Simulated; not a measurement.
# BaSr4: one candidate of a structure search, part 2 of 2

Aim: relax a trial structure of BaSr4 and see where it ends.

DFT PBE, scalar-relativistic, plane waves, PAW. Earlier steps stand in the parts before.

### 4 Relaxation on the finer mesh

The end of the coarse run is made exact in the group found at a tolerance of 0.06 Å and reduced to its primitive cell.

File input.yaml:

```yaml
crystal:
  lattice:
    - [-4.4227621924, 4.4227621924, 4.4227621924]
    - [4.4227621924, -4.4227621924, 4.4227621924]
    - [4.4227621924, 4.4227621924, -4.4227621924]
  atoms:
    - { symbol: Ba, position: [0.0, 0.0, 0.0] }
    - { symbol: Sr, position: [0.0, 0.0, 0.5] }
    - { symbol: Sr, position: [0.5, 0.0, 0.0] }
    - { symbol: Sr, position: [0.5, 0.5, 0.5] }
    - { symbol: Sr, position: [0.0, 0.5, 0.0] }
basis:
  ecutwfc: 420
kpoints:
  mp_grid: { grid: [6, 6, 6] }
hamiltonian:
  xc: pbe
scf:
  occupations: { method: gaussian, width: 0.1 }
output:
  forces: true
  stress: true
  eigenvalues: true
  write_density: true
  write_potential: true
  elf: true
  volumetric_format: npy
relax:
  adjacent_minimum: "off"
  f_tol: 0.01
  max_steps: 80
  cell: { stress_tol: 0.05 }
```

The run is started by

```bash
$ dft run input.yaml --threads 1 --pin off --max-ram 2048MiB --backend cpu --events-out ev --progress --plain --runs-dir out
```

Standard output:

```text
Warning: RAYON_NUM_THREADS=1 ignored (pool sized by the plan → 1); use --threads N
Engine: dft, x86_64-unknown-linux-gnu
Pseudopotentials: kind: paw
Pseudopotential: Ba, paw, valence charge 10, recommended cutoff 420 eV (normal), Ba.paw
Pseudopotential: Sr, paw, valence charge 10, recommended cutoff 420 eV (normal), Sr.paw
Functional definition: PBE
  parameter kappa = 0.804
  parameter beta = 0.06672455060314922
  exchange = pbe_x(kappa = kappa, mu = beta*pi^2/3)
  correlation = pbe_c(beta = beta)
Crystal: 5 atoms, lattice volume = 346.052 Å³
Basis set: ecut = 420 eV, 6819 PW (Γ), exchange–correlation on 108×108×108 points (8 copies of the dense FFT grid, shifted against one another)
Bands: 30, of which v1, the nominal top of the filled ones, is band 25 counted from 1 (24 counted from 0)
Symmetry: 48 space group operations
Space group: Im-3m (ITA 229), of the structure as read, at distance tolerance 7.0e-5 Å
k-points: 16 of 216
Non-local potential: Ba, projectors of the file, l = 0: 3, l = 1: 2, l = 2: 2, l = 3: 2
Non-local potential: Sr, projectors of the file, l = 0: 3, l = 1: 2, l = 2: 2
PAW form: soft (Blöchl's): semilocal exchange-correlation on the pseudo side does not see the compensation charge
PAW one-centre angular grid: Ba, 194 points (default); XC on 64 Gauss nodes
PAW one-centre angular grid: Sr, 110 points (default); XC on 64 Gauss nodes
Initial density: superposition of atomic densities (neutral atoms: chi_scale 0, normalization atom), corrected by the library's trained network
Initial wavefunctions: pseudopotential atomic-orbital guess
Functional: x = pbe(κ = 0.804, μ = 0.2195149727645171), c = pbe(β = 0.06672455060314922)
SCF iter   1: F=—  HF=-20123.934004 eV  |F-HF|=—  |Δ(HF+E_count)|=         —  Δρ=1.97e-3  dr2=4.15e-2  ethr=1.77e-3  ⟨swp⟩=11.1  Hψ=2935  notcnv=0
preconditioner: auto → Kerker (q_TF=auto, 1.976 Å⁻¹)  [metal: Δε(μ)=0.041 eV  Ē_g=1.505 eV  σ=0.100 eV  W_gap=0.23  n_scr=42 (ndim 8)  ℏωp=6.3 eV  f_vac=0.000  D(μ)=9.01/eV (n_scr^D=54)]
SCF iter   2: F=—  HF=-20123.934781 eV  |F-HF|=—  |Δ(HF+E_count)|=   7.77e-4  Δρ=1.34e-3  dr2=1.72e-2  ethr=8.30e-5  ⟨swp⟩=2.1  Hψ=762  notcnv=0
SCF iter   3: F=—  HF=-20123.935467 eV  |F-HF|=—  |Δ(HF+E_count)|=   6.86e-4  Δρ=2.90e-4  dr2=6.07e-4  ethr=3.43e-5  ⟨swp⟩=2.1  Hψ=566  notcnv=0
SCF iter   4: F=—  HF=-20123.935675 eV  |F-HF|=—  |Δ(HF+E_count)|=   2.08e-4  Δρ=1.06e-4  dr2=7.43e-5  ethr=1.21e-6  ⟨swp⟩=2.2  Hψ=606  notcnv=0
SCF iter   5: F=—  HF=-20123.935615 eV  |F-HF|=—  |Δ(HF+E_count)|=   5.96e-5  Δρ=2.67e-5  dr2=3.67e-6  ethr=1.49e-7  ⟨swp⟩=2.0  Hψ=616  notcnv=0
SCF iter   6: F=—  HF=-20123.935617 eV  |F-HF|=—  |Δ(HF+E_count)|=   1.48e-6  Δρ=6.15e-6  dr2=2.53e-7  ethr=7.35e-9  ⟨swp⟩=2.1  Hψ=584  notcnv=0
SCF iter   7: F=-20123.935617 eV  HF=-20123.935617 eV  |F-HF|=1.70e-8  |Δ(HF+E_count)|=   1.12e-7  Δρ=2.08e-6  dr2=4.39e-8  ethr=2.00e-10  ⟨swp⟩=17.8  Hψ=4628  notcnv=0
SCF 1 converged in 7 iterations: F = -20123.935617 eV  dr2 = 4.39e-8
relax step   1: F+E_penalty+E_count = -20123.93561676 eV  Δ(F+E_penalty+E_count) = +0.000e0 eV  max|allowed force component| = 3.492e-29 eV/Å  Δτ_max = 0.0000 Å  P = +0.084 GPa  Ω = 346.052 Å³  (7 SCF iters, dr2 threshold 1.00e-7 eV, accepted)
Crystal: 5 atoms, lattice volume = 347.197 Å³
Initial density: handed on by an earlier stage of this run
Initial wavefunctions: those handed on with the density
iter 1 solved again at ethr=2.14e-7 eV; its pass at ethr=3.10e-3 eV (dr2=1.07e-4 eV) is discarded
SCF iter   1: F=—  HF=-20123.936257 eV  |F-HF|=—  |Δ(HF+E_count)|=         —  Δρ=7.46e-5  dr2=1.13e-4  ethr=2.14e-7  ⟨swp⟩=3.2  Hψ=2925  notcnv=0
preconditioner: auto → Kerker (q_TF=auto, 1.975 Å⁻¹)  [metal: Δε(μ)=0.040 eV  Ē_g=1.501 eV  σ=0.100 eV  W_gap=0.22  n_scr=42 (ndim 8)  ℏωp=6.3 eV  f_vac=0.000  D(μ)=9.08/eV (n_scr^D=54)]
SCF iter   2: F=—  HF=-20123.936236 eV  |F-HF|=—  |Δ(HF+E_count)|=   2.02e-5  Δρ=4.78e-5  dr2=5.05e-5  ethr=2.14e-7  ⟨swp⟩=1.3  Hψ=486  notcnv=0
SCF iter   3: F=—  HF=-20123.936252 eV  |F-HF|=—  |Δ(HF+E_count)|=   1.58e-5  Δρ=8.20e-6  dr2=4.75e-7  ethr=1.01e-7  ⟨swp⟩=2.1  Hψ=567  notcnv=0
SCF iter   4: F=—  HF=-20123.936149 eV  |F-HF|=—  |Δ(HF+E_count)|=   1.04e-4  Δρ=3.08e-6  dr2=1.37e-7  ethr=9.50e-10  ⟨swp⟩=3.4  Hψ=825  notcnv=0
SCF iter   5: F=-20123.936149 eV  HF=-20123.936149 eV  |F-HF|=5.42e-10  |Δ(HF+E_count)|=   1.03e-9  Δρ=8.85e-7  dr2=8.32e-9  ethr=3.56e-11  ⟨swp⟩=10.4  Hψ=3916  notcnv=0
SCF 2 converged in 5 iterations: F = -20123.936149 eV  dr2 = 8.32e-9
relax step   2: F+E_penalty+E_count = -20123.93614871 eV  Δ(F+E_penalty+E_count) = -5.320e-4 eV  max|allowed force component| = 4.312e-30 eV/Å  Δτ_max = 0.0000 Å  P = +0.067 GPa  Ω = 347.197 Å³  energy of the carried Pulay correction = -7.925e-6 eV  (5 SCF iters, dr2 threshold 1.78e-8 eV, accepted)
Crystal: 5 atoms, lattice volume = 351.602 Å³
iter 1 solved again at ethr=3.01e-6 eV; its pass at ethr=3.10e-3 eV (dr2=1.51e-3 eV) is discarded
SCF iter   1: F=—  HF=-20123.937438 eV  |F-HF|=—  |Δ(HF+E_count)|=         —  Δρ=2.77e-4  dr2=1.58e-3  ethr=3.01e-6  ⟨swp⟩=3.2  Hψ=2920  notcnv=0
preconditioner: auto → Kerker (q_TF=auto, 1.971 Å⁻¹)  [metal: Δε(μ)=0.032 eV  Ē_g=1.497 eV  σ=0.100 eV  W_gap=0.17  n_scr=42 (ndim 8)  ℏωp=6.3 eV  f_vac=0.000  D(μ)=9.15/eV (n_scr^D=54)]
SCF iter   2: F=—  HF=-20123.937250 eV  |F-HF|=—  |Δ(HF+E_count)|=   1.88e-4  Δρ=1.78e-4  dr2=7.11e-4  ethr=3.01e-6  ⟨swp⟩=1.2  Hψ=484  notcnv=0
SCF iter   3: F=—  HF=-20123.937132 eV  |F-HF|=—  |Δ(HF+E_count)|=   1.18e-4  Δρ=3.11e-5  dr2=7.16e-6  ethr=1.42e-6  ⟨swp⟩=2.1  Hψ=567  notcnv=0
SCF iter   4: F=—  HF=-20123.937049 eV  |F-HF|=—  |Δ(HF+E_count)|=   8.24e-5  Δρ=1.16e-5  dr2=2.00e-6  ethr=1.43e-8  ⟨swp⟩=2.8  Hψ=644  notcnv=0
SCF iter   5: F=—  HF=-20123.937049 eV  |F-HF|=—  |Δ(HF+E_count)|=   1.75e-8  Δρ=3.41e-6  dr2=1.22e-7  ethr=3.99e-9  ⟨swp⟩=2.0  Hψ=555  notcnv=0
SCF iter   6: F=-20123.937050 eV  HF=-20123.937050 eV  |F-HF|=2.49e-9  |Δ(HF+E_count)|=   3.11e-8  Δρ=7.71e-7  dr2=4.51e-9  ethr=2.23e-11  ⟨swp⟩=11.1  Hψ=4286  notcnv=0
SCF 3 converged in 6 iterations: F = -20123.937050 eV  dr2 = 4.51e-9
relax step   3: F+E_penalty+E_count = -20123.93704952 eV  Δ(F+E_penalty+E_count) = -9.008e-4 eV  max|allowed force component| = 6.285e-30 eV/Å  Δτ_max = 0.0000 Å  P = +0.002 GPa  Ω = 351.602 Å³  energy of the carried Pulay correction = -3.816e-5 eV  (6 SCF iters, dr2 threshold 1.11e-8 eV, accepted)
Initial wavefunctions: pseudopotential atomic-orbital guess (no wavefunctions were taken with the density)
iter 1 solved again at ethr=3.07e-6 eV; its pass at ethr=3.10e-3 eV (dr2=1.53e-3 eV) is discarded
SCF iter   1: F=—  HF=-20123.937169 eV  |F-HF|=—  |Δ(HF+E_count)|=         —  Δρ=4.58e-6  dr2=5.74e-8  ethr=3.07e-6  ⟨swp⟩=4.5  Hψ=4385  notcnv=0
eigensolver tolerance schedule: the retry pair's looser diagonalisation over-reported the residual by 26693.12 of it (diagonalisation noise at an unbounded share of the residual, at the tolerance the schedule requests for it); recorded, not acted on — ethr = c·dr2/N_el stays at c = 1.0e-1
preconditioner: auto → Kerker (q_TF=auto, 1.971 Å⁻¹)  [metal: Δε(μ)=0.033 eV  Ē_g=1.496 eV  σ=0.100 eV  W_gap=0.18  n_scr=42 (ndim 8)  ℏωp=6.3 eV  f_vac=0.000  D(μ)=9.19/eV (n_scr^D=54)]
SCF iter   2: F=—  HF=-20123.937089 eV  |F-HF|=—  |Δ(HF+E_count)|=   7.94e-5  Δρ=2.50e-6  dr2=9.47e-9  ethr=1.15e-10  ⟨swp⟩=4.6  Hψ=1629  notcnv=0
SCF iter   3: F=—  HF=-20123.937089 eV  |F-HF|=—  |Δ(HF+E_count)|=   1.51e-8  Δρ=1.43e-6  dr2=3.94e-9  ethr=1.89e-11  ⟨swp⟩=1.8  Hψ=501  notcnv=0
SCF iter   4: F=—  HF=-20123.937089 eV  |F-HF|=—  |Δ(HF+E_count)|=   6.48e-9  Δρ=1.94e-7  dr2=3.19e-10  ethr=7.87e-12  ⟨swp⟩=2.1  Hψ=561  notcnv=0
SCF iter   5: F=—  HF=-20123.937089 eV  |F-HF|=—  |Δ(HF+E_count)|=  1.60e-10  Δρ=8.22e-8  dr2=8.78e-11  ethr=1.00e-12  ⟨swp⟩=2.0  Hψ=566  notcnv=0
SCF iter   6: F=-20123.937089 eV  HF=-20123.937089 eV  |F-HF|=2.18e-11  |Δ(HF+E_count)|=  7.28e-12  Δρ=4.63e-8  dr2=3.62e-11  ethr=1.00e-12  ⟨swp⟩=10.0  Hψ=2797  notcnv=0
SCF 4 converged in 6 iterations: F = -20123.937089 eV  dr2 = 3.62e-11
relax step   4: F+E_penalty+E_count = -20123.93708921 eV  Δ(F+E_penalty+E_count) = -3.969e-5 eV  max|allowed force component| = 6.363e-30 eV/Å  Δτ_max = 0.0000 Å  P = +0.002 GPa  Ω = 351.602 Å³  stress off target by 1.83e-3 GPa  SCF on the basis re-selected at this cell (its energy is not comparable with the rows above)  (6 SCF iters)
basis re-selected at this cell: Δ(F+E_penalty+E_count) = -3.969e-5 eV, ΔP = +0.000 GPa vs the last step (what re-selecting the basis moved, of the pressure what is left beyond the Pulay correction that the steps carried, after the strain that the cell walked since its last selection, with what the two solves' SCF thresholds leave and, on support functions, any second-order correction that the steps lacked; it is no measure of the basis error at this ecutwfc). This SCF's stress stands 1.83e-3 GPa from its target on what of the cell is left free (relax.cell.stress_tol is 5.00e-2 GPa) and its largest allowed force component is 6.36e-30 eV/Å (relax.f_tol is 1.00e-2 eV/Å): within both
SCF converged after 6 iterations
Free energy (F): -20123.937089 eV
Harris-Foulkes:  -20123.937089 eV  (|F-HF|=2.18e-11)
Internal energy: -20123.891132 eV  (E = F + TS)
E sigma→0 (E₀):  -20123.914110 eV
Entropy (-TS):   -0.045957 eV (-9.191 meV/atom)
Fermi energy:    3.611680 eV
--- Per-component energies (eV) ---
  E_band       = -717.053995
  E_kinetic    = 1129.398752
  E_local      = -4003.937149  (includes V_loc(G=0)·N_el)
  E_nonlocal   = 869.768438
  E_hartree    = 1127.077190
  E_xc         = -849.149507
  E_vxc        = -767.712369  (∫ρ·V_xc dr)
  E_paw        = -16004.923039  (= ΣΔE_a)
  E_vpaw       = -198.726216  (= ΣTr[D̂ρ^β])
  E_aug_tail   = -0.000007  (compensation charges beyond the density's cutoff)
  E_ewald      = -2392.125811
  E_smearing   = -0.045957  (= −TS)
  E_closure    = -0.000000  (closes the sum)
  Σ components = -20123.937089   (vs F -20123.937089, Δ=0.00e0)
--- Forces (eV/Å), atoms counted from 1 ---
  atom   1  Ba     0.00000000    -0.00000000    -0.00000000
  atom   2  Sr     0.00000000     0.00000000    -0.00000000
  atom   3  Sr     0.00000000    -0.00000000    -0.00000000
  atom   4  Sr     0.00000000     0.00000000     0.00000000
  atom   5  Sr     0.00000000    -0.00000000    -0.00000000
  max |Σ_I F_I| component: 3.06e-29 eV/Å
--- Stress (GPa, compression-positive) ---
        0.001830      -0.000000      -0.000000
        0.000000       0.001830       0.000000
       -0.000000      -0.000000       0.001830
  P = ⅓ Tr σ = 0.0018 GPa (0.018 kbar)
--- Band table (eV; the first three rows and the last of 16) ---
  k-point 0: bands = ["-33.3274", "-33.3222", "-33.3222", "-33.3222", "-24.8632", "-15.3356", "-15.3356", "-15.3356", "-15.3240", "-15.3240", "-15.3240", "-15.2675", "-15.2675", "-15.2675", "-15.2553", "-15.2553", "-15.2553", "-10.1298", "-10.1298", "-10.1298", "0.7085", "3.0979", "3.0979", "3.0979", "3.2682", "3.2682", "3.7647", "4.3966", "4.3966", "5.0823"]
  k-point 1: bands = ["-33.3270", "-33.3225", "-33.3222", "-33.3222", "-24.8634", "-15.3339", "-15.3320", "-15.3298", "-15.3219", "-15.3217", "-15.3194", "-15.2716", "-15.2712", "-15.2666", "-15.2602", "-15.2598", "-15.2560", "-10.1379", "-10.1339", "-10.1300", "0.8449", "3.0054", "3.1017", "3.2079", "3.3052", "3.3453", "3.7314", "4.3403", "4.3827", "4.9093"]
  k-point 2: bands = ["-33.3261", "-33.3235", "-33.3222", "-33.3222", "-24.8636", "-15.3318", "-15.3270", "-15.3143", "-15.3128", "-15.3122", "-15.3067", "-15.2826", "-15.2816", "-15.2740", "-15.2723", "-15.2642", "-15.2581", "-10.1542", "-10.1422", "-10.1305", "1.2280", "2.5436", "3.1017", "3.3887", "3.4844", "3.5617", "3.8254", "4.1597", "4.4745", "4.5811"]
  k-point 15: bands = ["-33.3247", "-33.3247", "-33.3247", "-33.3197", "-24.8643", "-15.3328", "-15.3310", "-15.3310", "-15.3198", "-15.3198", "-15.3198", "-15.2612", "-15.2612", "-15.2612", "-15.2604", "-15.2604", "-15.2604", "-10.1633", "-10.1633", "-10.1633", "2.5286", "2.5286", "2.5286", "3.0655", "3.1701", "3.1701", "4.6437", "4.6437", "4.6437", "4.8092"]
--- Relaxed structure (3 steps of the walk, 3 accepted, 1 SCFs on fresh bases) ---
  F+E_penalty+E_count = -20123.93708921 eV   max|allowed force component| = 6.363e-30 eV/Å   (the final SCF, on the basis selected at the relaxed cell)
  cell:  # Å, volume = 351.6018 Å³
    - [-4.446282327038608, 4.446282327038608, 4.446282327038608]
    - [4.446282327038608, -4.446282327038608, 4.446282327038608]
    - [4.446282327038608, 4.446282327038608, -4.446282327038608]
  atoms:
    - { symbol: Ba, position: [3.14119893814934e-36, -2.6705860991323447e-36, 2.891717451063641e-37] }
    - { symbol: Sr, position: [0.0, 0.0, 0.5] }
    - { symbol: Sr, position: [0.5, 0.0, 0.0] }
    - { symbol: Sr, position: [0.5, 0.5, 0.5] }
    - { symbol: Sr, position: [0.0, 0.5, 0.0] }
```

Wall time 18 s (1 thread of AMD EPYC 9R45 (Zen 5), shared host); peak memory 0.64 GiB.

The steps of the relaxation:

```csv
step,E - E(step 1) (eV/cell),largest force component (eV/Å),pressure (GPa),volume (Å³)
1,0.0000,0.0000,0.08,346.05
2,-0.0005,0.0000,0.07,347.20
3,-0.0014,0.0000,0.00,351.60
4,-0.0015,0.0000,0.00,351.60
```

Step 1 is the start. Step 4 repeats the geometry before it on a plane-wave basis chosen anew for that cell, so its energy need not be comparable with the rows above.

Lengths and angles in the start's conventional setting:

|  | before | after | change |
| --- | --- | --- | --- |
| a (Å) | 8.846 | 8.893 | +0.5 % |
| b (Å) | 8.846 | 8.893 | +0.5 % |
| c (Å) | 8.846 | 8.893 | +0.5 % |
| volume (Å³/atom) | 69.21 | 70.32 | +1.6 % |
| shortest distance (Å) | 3.830 | 3.851 | +0.5 % |
| space group (0.01 Å) | Im-3m | Im-3m | same |

Forces and stress were held to the start's 48 operations: a distortion of lower symmetry was not tested.

The maps below are laid out on this run's own conventional cell (a, b, c = 8.893, 8.893, 8.893 Å).

Density in a lattice plane of the grid's cell (edges 8.89 and 8.89 Å, at 0.250 of the third edge), which holds Sr.

Values in e/Å³, 12 rows by 12 columns:
```
0.04 0.04 0.06 0.07 0.04 0.02 0.02 0.02 0.04 0.07 0.06 0.04
0.04 0.06 0.47 1.60 0.45 0.04 0.03 0.04 0.45 1.60 0.47 0.06
0.04 0.07 1.60 1.64 1.60 0.07 0.04 0.07 1.60 1.64 1.60 0.07
0.03 0.04 0.45 1.60 0.47 0.06 0.04 0.06 0.47 1.60 0.45 0.04
0.02 0.02 0.04 0.07 0.06 0.04 0.04 0.04 0.06 0.07 0.04 0.02
0.02 0.02 0.03 0.04 0.04 0.04 0.04 0.04 0.04 0.04 0.03 0.02
0.02 0.02 0.04 0.07 0.06 0.04 0.04 0.04 0.06 0.07 0.04 0.02
0.03 0.04 0.45 1.60 0.47 0.06 0.04 0.06 0.47 1.60 0.45 0.04
0.04 0.07 1.60 1.65 1.60 0.07 0.04 0.07 1.60 1.64 1.60 0.07
0.04 0.06 0.47 1.60 0.45 0.04 0.03 0.04 0.45 1.60 0.47 0.06
0.04 0.04 0.06 0.07 0.04 0.02 0.02 0.02 0.04 0.07 0.06 0.04
0.04 0.04 0.04 0.04 0.03 0.02 0.02 0.02 0.03 0.04 0.04 0.04
```
Columns run along the first of these edges and rows up along the second, over one cell in 12 and 12 even steps from the bottom left corner. Atoms in the plane (fractional): Sr at (0.25, 0.75), Sr at (0.75, 0.25), Sr at (0.25, 0.25), Sr at (0.75, 0.75).

ELF in the same plane.

Ten even steps from '0' (0.05) to '9' (0.86):
```
334432111222222211123443
443101110012321001110134
641048984002420048984014
630399799302520399799303
520596069502520596069502
520399799303630399799302
420048984014641048984002
321001110134443101110012
222211123443334432111222
223445566542224566554432
222211123443334432111222
321001110134443101110012
420048984014641048984002
520399799303630399799302
520596069502520596069502
630399799302520399799303
641048984002420048984014
443101110012321001110134
334432111222222211123443
224566554432223445566542
```
Columns run along the first of these edges and rows up along the second, over one cell in 24 and 20 even steps from the bottom left corner. Atoms in the plane (fractional): Sr at (0.25, 0.75), Sr at (0.75, 0.25), Sr at (0.25, 0.25), Sr at (0.75, 0.75).

Both are smooth fields of the valence electrons: close to the nuclei they are not physical.

Maxima of ELF outside the ion cores: 0.57 between the atoms, 2.4 Å from Sr.

### 5 Outcome

The summary covers parts 1 to 2. Changes of volume or cell count from the first structure of part 1.

```
                              quantity                                                                      value
symmetry at the end (tolerance 0.05 Å)                                                space group Im-3m (No. 229)
                     conventional cell  a = 8.893 Å, b = 8.893 Å, c = 8.893 Å, α = 90.00°, β = 90.00°, γ = 90.00°
                                volume                                                              70.32 Å³/atom
              energy over the elements                                                              +0.50 eV/atom
                       gap on the mesh                                                               none (metal)
```

What this shows: The space group Im-3m (No. 229) is kept, and the volume per atom grows by 131.6 % from the first guess. The formation energy is positive, so the separate elements lie lower. No finished test with a distortion of lower symmetry is shown, so the end may be a saddle point.
